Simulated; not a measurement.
# SrCoO3 (Pm-3m): from the first guess to the electronic structure

Aim: bring SrCoO3 (Pm-3m) to zero pressure, then compute its bands, density of states and charges.

Computed with an electronic-structure code (DFT PBE, scalar-relativistic, plane waves, PAW, unless a step's input says otherwise).

Spin polarisation is switched off on purpose; where the compound carries moments, volume, stiffness and gap are then not the real material's.

**The experiment to reproduce.**

“Control of Oxygen Vacancy Ordering in Brownmillerite Thin Films via Ionic Liquid Gating”, 2022, pmc:9047007 quotes, for a bulk crystal of SrCoO3: lattice constant a 3.836 Å.

The runs below are set against these values where they give the same quantity.

## Step 1: Starting point

It takes space group Pm-3m (No. 221, cubic). Conventional cell: a = 3.829 Å, b = 3.829 Å, c = 3.829 Å, α = 90.00°, β = 90.00°, γ = 90.00°. Sr (site symmetry m-3m) has 12 O at 2.71 Å as nearest neighbours. Co (site symmetry m-3m) is surrounded by 6 O at 1.91 Å. O (site symmetry 4/mmm) is surrounded by 2 Co at 1.91 Å and 4 Sr at 2.71 Å.

Structure file:

```xyz
5
Lattice="3.8289 0.0000 0.0000 0.0000 3.8289 0.0000 0.0000 0.0000 3.8289" Properties=species:S:1:pos:R:3 pbc="T T T"
Sr    0.0000    0.0000    0.0000
Co    1.9144    1.9144    1.9144
O     1.9144    1.9144    0.0000
O     0.0000    1.9144    1.9144
O     1.9144    0.0000    1.9144
```

## Step 2: The first run

The input, input.yaml:

```yaml
crystal:
  lattice:
    - [3.8289, 0.0, 0.0]
    - [0.0, 3.8289, 0.0]
    - [0.0, 0.0, 3.8289]
  atoms:
    - { symbol: Sr, position: [0.0, 0.0, 0.0] }
    - { symbol: Co, position: [0.5, 0.5, 0.5] }
    - { symbol: O, position: [0.5, 0.5, 0.0] }
    - { symbol: O, position: [0.0, 0.5, 0.5] }
    - { symbol: O, position: [0.5, 0.0, 0.5] }
basis:
  ecutwfc: 420
  ecutrho_ratio: 4
kpoints:
  mp_grid: { grid: [8, 8, 8] }
hamiltonian:
  xc: pbe
scf:
  occupations: { method: gaussian, width: 0.05 }
output:
  forces: true
  stress: true
  eigenvalues: true
```

Run with:

```
> dft run input.yaml --threads 1 --pin off --max-ram 2560MiB --backend cpu --events-out ev --progress --plain --runs-dir out
```

The program printed, cut to the lines that bear on the results:

```text
Warning: RAYON_NUM_THREADS=1 ignored (pool sized by the plan → 1); use --threads N
[...]
Pseudopotentials: kind: paw
Pseudopotential: Sr, paw, valence charge 10, recommended cutoff 420 eV (normal), Sr.paw
Pseudopotential: Co, paw, valence charge 17, recommended cutoff 420 eV (normal), Co.paw
Pseudopotential: O, paw, valence charge 6, recommended cutoff 420 eV (normal), O.paw
Functional definition: PBE
[...]
Crystal: 5 atoms, lattice volume = 56.133 Å³
Basis set: ecut = 420 eV, 1045 PW (Γ), exchange–correlation on 54×54×54 points (8 copies of the dense FFT grid, shifted against one another)
Bands: 28, of which v1, the nominal top of the filled ones, is band 23 counted from 1 (22 counted from 0)
Symmetry: 48 space group operations
Space group: Pm-3m (ITA 221), of the structure as read, at distance tolerance 3.8e-5 Å
k-points: 35 of 512
[...]
SCF iter   1: F=—  HF=-10373.291367 eV  |F-HF|=—  |Δ(HF+E_count)|=         —  Δρ=1.26e-2  dr2=4.81e-2  ethr=1.77e-3  ⟨swp⟩=7.0  Hψ=4625  notcnv=0
[...]
SCF iter   8: F=-10373.290077 eV  HF=-10373.290077 eV  |F-HF|=1.66e-8  |Δ(HF+E_count)|=   8.13e-8  Δρ=4.82e-6  dr2=2.44e-8  ethr=2.22e-10  ⟨swp⟩=7.7  Hψ=4314  notcnv=0
[...]
SCF converged after 8 iterations
Free energy (F): -10373.290077 eV
[...]
E sigma→0 (E₀):  -10373.282270 eV
Entropy (-TS):   -0.015615 eV (-3.123 meV/atom)
Fermi energy:    10.305685 eV
[...]
--- Forces (eV/Å), atoms counted from 1 ---
  atom   1  Sr    -0.00000000     0.00000000     0.00000000
  atom   2  Co     0.00000000     0.00000000     0.00000000
  atom   3  O     -0.00000000    -0.00000000    -0.00000000
  atom   4  O      0.00000000     0.00000000     0.00000000
  atom   5  O     -0.00000000    -0.00000000     0.00000000
[...]
--- Stress (GPa, compression-positive) ---
       -2.711156       0.000000       0.000000
       -0.000000      -2.711156       0.000000
        0.000000       0.000000      -2.711156
  P = ⅓ Tr σ = -2.7112 GPa (-27.112 kbar)
--- Band table (eV; the first three rows and the last of 35) ---
  k-point 0: bands = ["-85.4585", "-48.6952", "-48.6952", "-48.6952", "-22.1429", "-7.9861", "-6.4004", "-6.4004", "-4.1531", "-4.1531", "-4.1531", "6.1652", "6.1652", "6.1652", "8.4953", "8.4953", "8.4953", "8.9147", "8.9147", "8.9147", "9.6097", "9.6097", "9.6097", "9.6156", "9.6156", [...]
[...]
```

Wall time 3.5 s (1 thread of Intel Xeon at 2.70GHz, shared host); peak memory 0.37 GiB.

Result: volume 11.227 Å³/atom, pressure -2.71 GPa, metallic.

## Step 3: Stepping to 11.024 Å³/atom

input.yaml, as its differences from that of step 2:

```diff
@@ -2,5 +2,5 @@
   lattice:
-    - [3.8289, 0.0, 0.0]
-    - [0.0, 3.8289, 0.0]
-    - [0.0, 0.0, 3.8289]
+    - [3.8056912841, 0.0, 0.0]
+    - [0.0, 3.8056912841, 0.0]
+    - [0.0, 0.0, 3.8056912841]
   atoms:
```

Run with:

```
> dft run input.yaml --threads 1 --pin off --max-ram 2560MiB --backend cpu --events-out ev --progress --plain --runs-dir out
```

The program printed, cut to the lines that bear on the results:

```text
Warning: RAYON_NUM_THREADS=1 ignored (pool sized by the plan → 1); use --threads N
[...]
[... 5 set-up lines as earlier in the session ...]
[...]
Crystal: 5 atoms, lattice volume = 55.119 Å³
Basis set: ecut = 420 eV, 1045 PW (Γ), exchange–correlation on 54×54×54 points (8 copies of the dense FFT grid, shifted against one another)
Bands: 28, of which v1, the nominal top of the filled ones, is band 23 counted from 1 (22 counted from 0)
[... 2 set-up lines as earlier in the session ...]
k-points: 35 of 512
[...]
SCF iter   1: F=—  HF=-10373.299643 eV  |F-HF|=—  |Δ(HF+E_count)|=         —  Δρ=1.23e-2  dr2=4.55e-2  ethr=1.77e-3  ⟨swp⟩=7.1  Hψ=4637  notcnv=0
[...]
SCF iter   8: F=-10373.298504 eV  HF=-10373.298504 eV  |F-HF|=1.38e-8  |Δ(HF+E_count)|=   8.64e-8  Δρ=4.67e-6  dr2=2.13e-8  ethr=2.22e-10  ⟨swp⟩=7.9  Hψ=4336  notcnv=0
[...]
SCF converged after 8 iterations
Free energy (F): -10373.298504 eV
[...]
E sigma→0 (E₀):  -10373.290979 eV
Entropy (-TS):   -0.015049 eV (-3.010 meV/atom)
Fermi energy:    10.600234 eV
[...]
--- Forces (eV/Å), atoms counted from 1 ---
  atom   1  Sr    -0.00000000     0.00000000     0.00000000
  atom   2  Co    -0.00000000     0.00000000    -0.00000000
  atom   3  O      0.00000000    -0.00000000    -0.00000000
  atom   4  O      0.00000000     0.00000000     0.00000000
  atom   5  O      0.00000000    -0.00000000    -0.00000000
[...]
--- Stress (GPa, compression-positive) ---
        0.075985      -0.000000       0.000000
       -0.000000       0.075985       0.000000
        0.000000       0.000000       0.075985
  P = ⅓ Tr σ = 0.0760 GPa (0.760 kbar)
--- Band table (eV; the first three rows and the last of 35) ---
[... band rows left out ...]
[...]
```

It took 3.2 s on 1 thread of Intel Xeon at 2.70GHz, shared host; peak memory 0.37 GiB.

In short: volume 11.024 Å³/atom, pressure 0.08 GPa, metallic.

## Step 4: The cell, before and after

The cell before and after:

| cell as typed | before | after | change |
| --- | --- | --- | --- |
| a (Å) | 3.829 | 3.806 | -0.6 % |
| b (Å) | 3.829 | 3.806 | -0.6 % |
| c (Å) | 3.829 | 3.806 | -0.6 % |
| volume (Å³/atom) | 11.227 | 11.024 | -1.8 % |
| shortest distance (Å) | 1.914 | 1.903 | -0.6 % |
| space group | Pm-3m | Pm-3m | same |

## Step 5: Bands and density of states at the final cell

input.yaml, as its differences from that of step 3:

```diff
@@ -16,2 +16,7 @@
   mp_grid: { grid: [8, 8, 8] }
+  band_path:
+    path:
+      - [[0.0, 0.0, 0.0], [0.0, 0.5, 0.0], [0.5, 0.5, 0.0], [0.0, 0.0, 0.0], [0.5, 0.5, 0.5], [0.0, 0.5, 0.0]]
+      - [[0.5, 0.5, 0.5], [0.5, 0.5, 0.0]]
+    npoints: 14
 hamiltonian:
@@ -20,2 +25,3 @@
   occupations: { method: gaussian, width: 0.05 }
+  n_extra_bands: 17
 output:
@@ -24 +30,4 @@
   eigenvalues: true
+  populations: true
+  dos: { projected: true, de: 0.02, nscf_kmesh: { grid: [12, 12, 12] } }
+  bader: true
```

Run with:

```
> dft run input.yaml --threads 1 --pin off --max-ram 2560MiB --backend cpu --events-out ev --progress --plain --runs-dir out
```

The program printed:

```text
Warning: RAYON_NUM_THREADS=1 ignored (pool sized by the plan → 1); use --threads N
scf.n_extra_bands = 17 over 23 filled bands (N_el = 45.0): the run solves 40 bands
Engine: dft, x86_64-unknown-linux-gnu
[... 5 set-up lines as earlier in the session ...]
  parameter kappa = 0.804
  parameter beta = 0.06672455060314922
  exchange = pbe_x(kappa = kappa, mu = beta*pi^2/3)
  correlation = pbe_c(beta = beta)
Crystal: 5 atoms, lattice volume = 55.119 Å³
Basis set: ecut = 420 eV, 1045 PW (Γ), exchange–correlation on 54×54×54 points (8 copies of the dense FFT grid, shifted against one another)
Bands: 40, of which v1, the nominal top of the filled ones, is band 23 counted from 1 (22 counted from 0)
[... 2 set-up lines as earlier in the session ...]
k-points: 35 of 512
Non-local potential: Sr, projectors of the file, l = 0: 3, l = 1: 2, l = 2: 2
Non-local potential: Co, projectors of the file, l = 0: 3, l = 1: 2, l = 2: 3, l = 3: 1
Non-local potential: O, projectors of the file, l = 0: 2, l = 1: 2, l = 2: 1
PAW form: soft (Blöchl's): semilocal exchange-correlation on the pseudo side does not see the compensation charge
PAW one-centre angular grid: Sr, 110 points (default); XC on 64 Gauss nodes
PAW one-centre angular grid: Co, 590 points (default); XC on 64 Gauss nodes
PAW one-centre angular grid: O, 110 points (default); XC on 64 Gauss nodes
Initial density: superposition of atomic densities (neutral atoms: chi_scale 0, normalization atom), corrected by the library's trained network
Initial wavefunctions: pseudopotential atomic-orbital guess
Functional: x = pbe(κ = 0.804, μ = 0.2195149727645171), c = pbe(β = 0.06672455060314922)
SCF iter   1: F=—  HF=-10373.301279 eV  |F-HF|=—  |Δ(HF+E_count)|=         —  Δρ=1.23e-2  dr2=4.52e-2  ethr=1.77e-3  ⟨swp⟩=7.8  Hψ=7014  notcnv=0  defer=236
preconditioner: auto → Kerker (q_TF=auto, 2.638 Å⁻¹)  [metal: Δε(μ)=0.017 eV  Ē_g=19.182 eV  σ=0.050 eV  W_gap=0.19  n_scr=18 (ndim 8)  ℏωp=29.6 eV  f_vac=0.000  D(μ)=11.77/eV (n_scr^D=250)]
SCF iter   2: F=—  HF=-10373.300047 eV  |F-HF|=—  |Δ(HF+E_count)|=   1.23e-3  Δρ=5.71e-3  dr2=1.03e-2  ethr=1.00e-4  ⟨swp⟩=2.0  Hψ=1870  notcnv=0  defer=309
SCF iter   3: F=—  HF=-10373.298996 eV  |F-HF|=—  |Δ(HF+E_count)|=   1.05e-3  Δρ=1.26e-3  dr2=5.06e-4  ethr=2.29e-5  ⟨swp⟩=1.5  Hψ=1198  notcnv=0  defer=309
SCF iter   4: F=—  HF=-10373.298944 eV  |F-HF|=—  |Δ(HF+E_count)|=   5.24e-5  Δρ=2.99e-4  dr2=2.07e-5  ethr=1.12e-6  ⟨swp⟩=2.2  Hψ=1482  notcnv=0  defer=309
SCF iter   5: F=—  HF=-10373.298505 eV  |F-HF|=—  |Δ(HF+E_count)|=   4.39e-4  Δρ=9.23e-5  dr2=5.36e-6  ethr=4.61e-8  ⟨swp⟩=2.0  Hψ=1699  notcnv=0  defer=309
SCF iter   6: F=—  HF=-10373.298504 eV  |F-HF|=—  |Δ(HF+E_count)|=   4.46e-7  Δρ=4.57e-5  dr2=1.67e-6  ethr=1.19e-8  ⟨swp⟩=1.1  Hψ=1095  notcnv=0  defer=309
SCF iter   7: F=—  HF=-10373.298504 eV  |F-HF|=—  |Δ(HF+E_count)|=   3.05e-7  Δρ=1.02e-5  dr2=1.38e-7  ethr=3.71e-9  ⟨swp⟩=2.2  Hψ=1447  notcnv=0  defer=309
SCF iter   8: F=-10373.298504 eV  HF=-10373.298504 eV  |F-HF|=1.67e-9  |Δ(HF+E_count)|=   3.94e-8  Δρ=2.57e-6  dr2=4.14e-9  ethr=2.22e-10  ⟨swp⟩=12.8  Hψ=7563  notcnv=0
SCF 1 converged in 8 iterations: F = -10373.298504 eV  dr2 = 4.14e-9
NSCF: frozen V_eff on 86 k-points
NSCF: frozen V_eff on 84 k-points
SCF converged after 8 iterations
Free energy (F): -10373.298504 eV
Harris-Foulkes:  -10373.298504 eV  (|F-HF|=1.67e-9)
Internal energy: -10373.283455 eV  (E = F + TS)
E sigma→0 (E₀):  -10373.290979 eV
Entropy (-TS):   -0.015049 eV (-3.010 meV/atom)
Fermi energy:    10.600173 eV
--- Per-component energies (eV) ---
  E_band       = -384.966299
  E_kinetic    = 1219.394050
  E_local      = -5329.212892  (includes V_loc(G=0)·N_el)
  E_nonlocal   = 795.072512
  E_hartree    = 2100.210672
  E_xc         = -553.936039
  E_vxc        = -650.148386  (∫ρ·V_xc dr)
  E_paw        = -4675.360600  (= ΣΔE_a)
  E_vpaw       = -620.504001  (= ΣTr[D̂ρ^β])
  E_aug_tail   = 0.007294  (compensation charges beyond the density's cutoff)
  E_ewald      = -3929.458452
  E_smearing   = -0.015049  (= −TS)
  E_closure    = 0.000000  (closes the sum)
  Σ components = -10373.298504   (vs F -10373.298504, Δ=0.00e0)
--- Forces (eV/Å), atoms counted from 1 ---
  atom   1  Sr    -0.00000000    -0.00000000     0.00000000
  atom   2  Co     0.00000000    -0.00000000     0.00000000
  atom   3  O      0.00000000    -0.00000000     0.00000000
  atom   4  O      0.00000000     0.00000000     0.00000000
  atom   5  O     -0.00000000    -0.00000000     0.00000000
  max |Σ_I F_I| component: 2.83e-28 eV/Å
--- Stress (GPa, compression-positive) ---
        0.075564      -0.000000       0.000000
        0.000000       0.075564       0.000000
        0.000000       0.000000       0.075564
  P = ⅓ Tr σ = 0.0756 GPa (0.756 kbar)
--- Band table (eV; the first three rows and the last of 35) ---
  k-point 0: bands = ["-85.2011", "-48.4392", "-48.4392", "-48.4392", "-21.8097", "-7.8041", "-6.1781", "-6.1781", "-3.8280", "-3.8280", "-3.8280", "6.3847", "6.3847", "6.3847", "8.7412", "8.7412", "8.7412", "9.1596", "9.1596", "9.1596", "9.8876", "9.8876", "9.8876", "9.9126", "9.9126", "16.2511", "16.2511", "17.4746", "18.9978", "18.9978", "18.9978", "21.8432", "28.0171", "28.0171", "28.0171", "30.7363", "30.7363", "30.7363", "32.7699", "32.7699"]
  k-point 1: bands = ["-85.2012", "-48.4394", "-48.4392", "-48.4392", "-21.8045", "-7.7961", "-6.2520", "-6.1714", "-3.8163", "-3.8163", "-3.7215", "6.1071", "6.3840", "6.3840", "8.3262", "8.3262", "8.7461", "9.0156", "9.1371", "9.4111", "9.4111", "9.9147", "9.9919", "9.9919", "10.7270", "16.5257", "16.5394", "17.8467", "19.0191", "19.2211", "19.2211", "22.0865", "27.7989", "27.9759", "27.9759", "29.8051", "30.4877", "30.4877", "31.4186", "32.6202"]
  k-point 2: bands = ["-85.2012", "-48.4398", "-48.4392", "-48.4392", "-21.7921", "-7.7930", "-6.3796", "-6.1550", "-3.7877", "-3.7877", "-3.4987", "5.5319", "6.3881", "6.3881", "7.7993", "7.7993", "8.4725", "8.7028", "8.7580", "9.4470", "9.4470", "9.9180", "10.3429", "10.3429", "11.4775", "17.2318", "17.2571", "18.8378", "19.0725", "19.7769", "19.7769", "22.7189", "26.9607", "27.8716", "27.8716", "28.6149", "29.3501", "29.9415", "29.9415", "31.9826"]
  k-point 34: bands = ["-85.2012", "-48.4400", "-48.4400", "-48.4400", "-21.7183", "-6.4189", "-6.4189", "-6.4189", "-4.1631", "-4.1631", "-4.1631", "3.8042", "5.2163", "5.2163", "6.2149", "6.2149", "6.2149", "10.3659", "10.3659", "10.3659", "10.8302", "10.8302", "10.8302", "14.2070", "14.2070", "17.9405", "17.9405", "17.9405", "20.8868", "20.8868", "21.8993", "25.7252", "25.7252", "25.7252", "26.3801", "26.5880", "26.5880", "26.5880", "31.5341", "31.5341"]
--- Löwdin populations: 5 sites ---
  site symbol       q [e]
     0     Sr      8.2910
     1     Co     15.7943
     2      O      6.8576
     3      O      6.8576
     4      O      6.8576
  spilling = 0.007600 (of n_electrons = 45.000000)
--- Bader charges: 5 sites ---
  site symbol  charge [e]  shift [e]
     0     Sr      1.5912     0.0000
     1     Co      1.5091     0.0048
     2      O     -1.0334     0.0016
     3      O     -1.0334     0.0016
     4      O     -1.0334     0.0016
  estimated error of the sums over rays = 3.4e-4 e
```

Run time: 53 s. Hardware: 1 thread of Intel Xeon at 2.70GHz, shared host; peak memory 0.41 GiB.

Read off: volume 11.024 Å³/atom, pressure 0.08 GPa, a metal on this mesh.

Levels next to the Fermi level at the named points, in eV from the Fermi level:

```tsv
point	filled	empty
Γ	-0.71 -0.69 -0.69	5.65 5.65 6.87
X	-1.25 -1.25 -0.68	0.17 0.17 1.56
M	-0.10 -0.01 -0.01	0.27 3.60
R	-0.23 -0.23 -0.23	0.23 0.23 0.23
```


Bands that cross the Fermi level on the path (counted from 0), with the number of crossings: 20: 3, 21: 7, 22: 4, 23: 3, 24: 3.

Counts of states by energy window, in eV from the Fermi level:

```tsv
from	to	total	O 2p	Co 3d
-7	-6	0.47	0.34	0.05
-6	-5	2.34	1.42	0.76
-5	-4	4.83	3.36	1.23
-4	-3	3.01	1.70	1.21
-3	-2	1.70	0.97	0.65
-2	-1	4.32	3.57	0.56
-1	0	5.92	3.28	2.47
0	1	2.84	1.12	1.59
1	2	0.96	0.39	0.50
2	3	1.02	0.49	0.49
3	4	0.59	0.32	0.26
4	5	0.00	0.00	0.00
5	6	0.03	0.00	0.00
```

The projection uses the shells of the potentials' files: it has no valence p orbitals on Co, so such weight is missing from the shares.

## Step 6: Results

```
                 quantity                                                                      value
              space group                                                            Pm-3m (No. 221)
        conventional cell  a = 3.806 Å, b = 3.806 Å, c = 3.806 Å, α = 90.00°, β = 90.00°, γ = 90.00°
                   volume                                                             11.024 Å³/atom
                 pressure                                                                   0.08 GPa
                      gap                                                               none (metal)
states at the Fermi level     about 5.7 (mean within 0.5 eV; 11 at the level itself) per eV per cell
            Bader charges                                              Sr +1.59; Co +1.51; O -1.03 e
```

What this shows: From the first run shown, the volume went from 11.23 to 11.02 Å³/atom (-1.8 %) in 2 runs, where the pressure is zero within 0.08 GPa. Bands cross the Fermi level, so it is a metal at this level; the largest share of the states at the Fermi level is Co 3d (57 % of the projected weight, then O 2p with 42 %). The Bader partition leaves Sr most positive, at +1.59 e. Measured lattice constant a of SrCoO3: 3.836 Å (quoted in “Control of Oxygen Vacancy Ordering in Brownmillerite Thin Films via Ionic Liquid Gating”, 2022, pmc:9047007). This calculation gives 3.806 Å (-0.8 %). The calculation is for 0 K without zero-point motion. Spin polarisation wasn't allowed in this run.
